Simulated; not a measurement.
# AgCl: a listed cell, distorted in several ways

A set of self-consistent runs on AgCl under moves of single atoms, random distortions, further strains and shifts, distortions that keep the symmetry, other functionals, to map its energy surface near the listed cell.

Method: DFT PBEsol, scalar-relativistic, plane waves, PAW.

1 further run of the same task is left out (set aside as unsound or not needed).

## 1. The system as given

The structure is cubic, space group Fm-3m (No. 225). The conventional cell has a = 5.546 Å, b = 5.546 Å, c = 5.546 Å, α = 90.00°, β = 90.00°, γ = 90.00°. Ag (site symmetry m-3m) has 6 Cl at 2.77 Å as nearest neighbours. Cl (site symmetry m-3m) has 6 Ag at 2.77 Å as nearest neighbours.

As a file:

```xyz
2
Lattice="0.0000 2.7731 2.7731 2.7731 0.0000 2.7731 2.7731 2.7731 0.0000" Properties=species:S:1:pos:R:3 pbc="T T T"
Ag    2.7731    2.7731    2.7731
Cl    0.0000    0.0000    0.0000
```

The structure comes from the Crystallography Open Database.

## 2. One atom moved

The change: atom 2 (Cl) moved by 0.23 Å.

Input file input.yaml:

```yaml
crystal:
  lattice:
    - [0.0, 2.77315, 2.77315]
    - [2.77315, 0.0, 2.77315]
    - [2.77315, 2.77315, 0.0]
  atoms:
    - { symbol: Ag, position: [0.5, 0.5, 0.5] }
    - { symbol: Cl, position: [-0.0405675856, 0.0405675856, 0.0405675856] }
basis:
  ecutwfc: 420
kpoints:
  mp_grid: { grid: [8, 8, 8] }
hamiltonian:
  xc: pbesol
scf:
  occupations: { method: gaussian, width: 0.02 }
output:
  forces: true
  stress: true
  eigenvalues: true
```

Started as:

```sh
$ dft run input.yaml --threads 1 --pin off --max-ram 1331MiB --backend cpu --events-out ev --progress --plain --runs-dir out
```

Standard output, cut to the lines that bear on the results:

```text
Warning: RAYON_NUM_THREADS=1 ignored (pool sized by the plan → 1); use --threads N
[...]
Pseudopotentials: kind: paw
Pseudopotential: Ag, paw, valence charge 19, recommended cutoff 420 eV (normal), Ag.paw
Pseudopotential: Cl, paw, valence charge 7, recommended cutoff 420 eV (normal), Cl.paw
Functional definition: PBEsol
[...]
Crystal: 2 atoms, lattice volume = 42.653 Å³
Basis set: ecut = 420 eV, 869 PW (Γ), exchange–correlation on 54×54×54 points (8 copies of the dense FFT grid, shifted against one another)
Bands: 17, of which v1, the nominal top of the filled ones, is band 13 counted from 1 (12 counted from 0)
Symmetry: 8 space group operations
Space group: I4mm (ITA 107), of the structure as read, at distance tolerance 3.5e-5 Å
k-points: 59 of 512 (time reversal used)
[...]
SCF iter   1: F=—  HF=-8583.767912 eV  |F-HF|=—  |Δ(HF+E_count)|=         —  Δρ=7.51e-3  dr2=2.66e-2  ethr=1.77e-3  ⟨swp⟩=5.3  Hψ=4895  notcnv=0
[...]
SCF iter   6: F=-8583.759999 eV  HF=-8583.759999 eV  |F-HF|=1.11e-8  |Δ(HF+E_count)|=   1.07e-7  Δρ=8.23e-6  dr2=9.46e-9  ethr=3.85e-10  ⟨swp⟩=5.0  Hψ=4312  notcnv=0
[...]
SCF converged after 6 iterations
Free energy (F): -8583.759999 eV
[...]
E sigma→0 (E₀):  -8583.759999 eV
Fermi energy:    8.349838 eV
[...]
--- Forces (eV/Å), atoms counted from 1 ---
  atom   1  Ag     0.27659314    -0.00000000     0.00000000
  atom   2  Cl    -0.27655450     0.00000000     0.00000000
[...]
--- Stress (GPa, compression-positive) ---
       -0.230806       0.000000       0.000000
        0.000000      -2.561617       0.000000
        0.000000       0.000000      -2.561617
  P = ⅓ Tr σ = -1.7847 GPa (-17.847 kbar)
--- Band table (eV; the first three rows and the last of 59) ---
  k-point 0: bands = ["-81.6769", "-45.2430", "-45.2301", "-45.2301", "-7.1759", "4.7374", "5.1054", "5.1054", "5.5220", "5.5620", "6.0858", "6.0858", "6.4508", "8.7497", "18.3677", "18.3677", "18.3755"]
[...]
```

Wall time 6.1 s (1 thread of an x86-64 CPU, shared host); peak memory 0.36 GiB.

## 3. Changed: symmetry.detect false, n_extra_bands 2

Edit input.yaml of step 2 so:

```diff
@@ -8,2 +8,3 @@
     - { symbol: Cl, position: [-0.0405675856, 0.0405675856, 0.0405675856] }
+  symmetry: { detect: false }
 basis:
@@ -16,5 +17,6 @@
   occupations: { method: gaussian, width: 0.02 }
+  n_extra_bands: 2
 output:
   forces: true
+  eigenvalues: true
   stress: true
-  eigenvalues: true
```

Started as:

```sh
$ dft run input.yaml --threads 1 --pin off --max-ram 1331MiB --backend cpu --events-out ev --progress --plain --runs-dir out
```

Standard output, cut to the lines that bear on the results:

```text
Warning: RAYON_NUM_THREADS=1 ignored (pool sized by the plan → 1); use --threads N
scf.n_extra_bands = 2 over 13 filled bands (N_el = 26.0): the run solves 15 bands
[...]
[... 4 set-up lines as earlier in the session ...]
[...]
Crystal: 2 atoms, lattice volume = 42.653 Å³
Basis set: ecut = 420 eV, 869 PW (Γ), exchange–correlation on 54×54×54 points (8 copies of the dense FFT grid, shifted against one another)
Bands: 15, of which v1, the nominal top of the filled ones, is band 13 counted from 1 (12 counted from 0)
Symmetry: 1 space group operations
k-points: 260 of 512 (time reversal used)
[...]
SCF iter   1: F=—  HF=-8583.767901 eV  |F-HF|=—  |Δ(HF+E_count)|=         —  Δρ=7.55e-3  dr2=2.69e-2  ethr=1.77e-3  ⟨swp⟩=5.1  Hψ=18802  notcnv=0
[...]
SCF iter   6: F=-8583.759999 eV  HF=-8583.759999 eV  |F-HF|=1.08e-8  |Δ(HF+E_count)|=   1.16e-7  Δρ=8.33e-6  dr2=9.27e-9  ethr=3.85e-10  ⟨swp⟩=5.0  Hψ=17079  notcnv=0
[...]
SCF converged after 6 iterations
Free energy (F): -8583.759999 eV
[...]
E sigma→0 (E₀):  -8583.759999 eV
Fermi energy:    8.349833 eV
[...]
--- Forces (eV/Å), atoms counted from 1 ---
  atom   1  Ag     0.27659649    -0.00000002    -0.00000003
  atom   2  Cl    -0.27655427    -0.00000002    -0.00000001
[...]
--- Stress (GPa, compression-positive) ---
       -0.230801       0.000000       0.000000
        0.000000      -2.561609       0.000000
        0.000000       0.000000      -2.561610
  P = ⅓ Tr σ = -1.7847 GPa (-17.847 kbar)
--- Band table (eV; the first three rows and the last of 260) ---
  k-point 0: bands = ["-81.6769", "-45.2430", "-45.2301", "-45.2301", "-7.1759", "4.7374", "5.1054", "5.1054", "5.5220", "5.5620", "6.0858", "6.0858", "6.4508", "8.7497", "18.3677"]
[...]
```

Wall time 26 s (1 thread of an x86-64 CPU, shared host); peak memory 0.48 GiB.

| run | ending | energy change | pressure (GPa) | gap (eV) | force (eV/Å) | cycles | time |
| --- | --- | --- | --- | --- | --- | --- | --- |
| step 2 | converged | 0 | -1.8 | 0.80 | 0.28 | 6 | 6.1 s |
| variant | converged | 0.0 meV/atom | -1.8 | 0.80 | 0.28 | 6 | 26 s |

Energy and cycle count are those of the reference, so the change (use of symmetry and band count) left the result and the number of cycles as they were. Cost: 26 s against 6.1 s.

## 4. Forces of step 2

Sizes of the forces (eV/Å): Ag1 0.28, Cl2 0.28.

## 5. A distortion of lower symmetry

Against the listed cell: strain xx, yy, zz, yz, xz, xy = +4.2, +4.2, +4.2, +4.0, +4.0, +4.0 %.

Input file input.yaml:

```yaml
crystal:
  lattice:
    - [0.221852, 2.999549966, 2.999549966]
    - [2.999549966, 0.221852, 2.999549966]
    - [2.999549966, 2.999549966, 0.221852]
  atoms:
    - { symbol: Ag, position: [0.5, 0.5, 0.5] }
    - { symbol: Cl, position: [0.0, 0.0, 0.0] }
basis:
  ecutwfc: 420
kpoints:
  mp_grid: { grid: [8, 8, 8] }
hamiltonian:
  xc: pbesol
scf:
  occupations: { method: gaussian, width: 0.02 }
output:
  forces: true
  stress: true
  eigenvalues: true
```

Started as:

```sh
$ dft run input.yaml --threads 1 --pin off --max-ram 1331MiB --backend cpu --events-out ev --progress --plain --runs-dir out
```

Standard output, cut to the lines that bear on the results:

```text
Warning: RAYON_NUM_THREADS=1 ignored (pool sized by the plan → 1); use --threads N
[...]
[... 4 set-up lines as earlier in the session ...]
[...]
Crystal: 2 atoms, lattice volume = 47.998 Å³
Basis set: ecut = 420 eV, 931 PW (Γ), exchange–correlation on 60×60×60 points (8 copies of the dense FFT grid, shifted against one another)
Bands: 17, of which v1, the nominal top of the filled ones, is band 13 counted from 1 (12 counted from 0)
Symmetry: 12 space group operations
Space group: R-3m (ITA 166), of the structure as read, at distance tolerance 3.6e-5 Å
k-points: 65 of 512
[...]
SCF iter   1: F=—  HF=-8583.612920 eV  |F-HF|=—  |Δ(HF+E_count)|=         —  Δρ=6.45e-3  dr2=2.44e-2  ethr=1.77e-3  ⟨swp⟩=5.1  Hψ=5370  notcnv=0
[...]
SCF iter   6: F=-8583.605772 eV  HF=-8583.605772 eV  |F-HF|=8.42e-10  |Δ(HF+E_count)|=   1.58e-8  Δρ=5.69e-6  dr2=7.21e-9  ethr=3.85e-10  ⟨swp⟩=5.6  Hψ=4781  notcnv=0
[...]
SCF converged after 6 iterations
Free energy (F): -8583.605772 eV
[...]
E sigma→0 (E₀):  -8583.605772 eV
Fermi energy:    6.506617 eV
[...]
--- Forces (eV/Å), atoms counted from 1 ---
  atom   1  Ag     0.00000000     0.00000000     0.00000000
  atom   2  Cl     0.00000000    -0.00000000    -0.00000000
[...]
--- Stress (GPa, compression-positive) ---
       -6.345987      -0.749332      -0.749332
       -0.749332      -6.345987      -0.749332
       -0.749332      -0.749332      -6.345987
  P = ⅓ Tr σ = -6.3460 GPa (-63.460 kbar)
--- Band table (eV; the first three rows and the last of 65) ---
  k-point 0: bands = ["-83.2416", "-46.8036", "-46.8036", "-46.7868", "-8.2659", "3.9509", "3.9649", "4.0307", "4.0307", "4.1273", "4.1273", "4.4480", "4.4480", "6.8514", "15.9689", "17.1766", "17.1766"]
[...]
```

It took 5.8 s on 1 thread of an x86-64 CPU, shared host; peak memory 0.36 GiB.

## 6. Changing settings: basis.precision f64, eigensolver.kind davidson

Edit input.yaml of step 5 so:

```diff
@@ -10,2 +10,3 @@
   ecutwfc: 420
+  precision: f64
 kpoints:
@@ -16,5 +17,6 @@
   occupations: { method: gaussian, width: 0.02 }
+  eigensolver: { kind: davidson }
 output:
   forces: true
+  eigenvalues: true
   stress: true
-  eigenvalues: true
```

Started as:

```sh
$ dft run input.yaml --threads 1 --pin off --max-ram 1331MiB --backend cpu --events-out ev --progress --plain --runs-dir out
```

Standard output, cut to the lines that bear on the results:

```text
Warning: RAYON_NUM_THREADS=1 ignored (pool sized by the plan → 1); use --threads N
[...]
[... 4 set-up lines as earlier in the session ...]
[...]
Crystal: 2 atoms, lattice volume = 47.998 Å³
Basis set: ecut = 420 eV, 931 PW (Γ), exchange–correlation on 60×60×60 points (8 copies of the dense FFT grid, shifted against one another)
Bands: 17, of which v1, the nominal top of the filled ones, is band 13 counted from 1 (12 counted from 0)
[... 2 set-up lines as earlier in the session ...]
k-points: 65 of 512
[...]
SCF iter   1: F=—  HF=-8583.613429 eV  |F-HF|=—  |Δ(HF+E_count)|=         —  Δρ=6.56e-3  dr2=2.51e-2  ethr=1.77e-3  ⟨swp⟩=7.5  Hψ=4694  notcnv=0
[...]
SCF iter   6: F=-8583.605772 eV  HF=-8583.605772 eV  |F-HF|=4.13e-10  |Δ(HF+E_count)|=   1.13e-7  Δρ=5.19e-6  dr2=5.71e-9  ethr=5.96e-10  ⟨swp⟩=3.6  Hψ=2524  notcnv=0
[...]
SCF converged after 6 iterations
Free energy (F): -8583.605772 eV
[...]
E sigma→0 (E₀):  -8583.605772 eV
Fermi energy:    6.506569 eV
[...]
--- Forces (eV/Å), atoms counted from 1 ---
  atom   1  Ag     0.00000000     0.00000000     0.00000000
  atom   2  Cl     0.00000000     0.00000000    -0.00000000
[...]
--- Stress (GPa, compression-positive) ---
       -6.345857      -0.749341      -0.749341
       -0.749341      -6.345857      -0.749341
       -0.749341      -0.749341      -6.345857
  P = ⅓ Tr σ = -6.3459 GPa (-63.459 kbar)
--- Band table (eV; the first three rows and the last of 65) ---
  k-point 0: bands = ["-83.2417", "-46.8036", "-46.8036", "-46.7869", "-8.2660", "3.9508", "3.9649", "4.0307", "4.0307", "4.1272", "4.1272", "4.4480", "4.4480", "6.8514", "15.9689", "17.1766"]
[...]
```

Wall time 8.2 s (1 thread of an x86-64 CPU, shared host); peak memory 0.35 GiB.

| run | ending | energy change | pressure (GPa) | gap (eV) | force (eV/Å) | cycles | time |
| --- | --- | --- | --- | --- | --- | --- | --- |
| step 5 | converged | 0 | -6.3 | 0.69 | 0.00 | 6 | 5.8 s |
| variant | converged | 0.0 meV/atom | -6.3 | 0.69 | 0.00 | 6 | 8.2 s |

Energy and cycle count are those of the reference, so the change (arithmetic precision and solver) left the result and the number of cycles as they were. Cost: 8.2 s against 5.8 s.

(Part 1 of 2 ends here.)
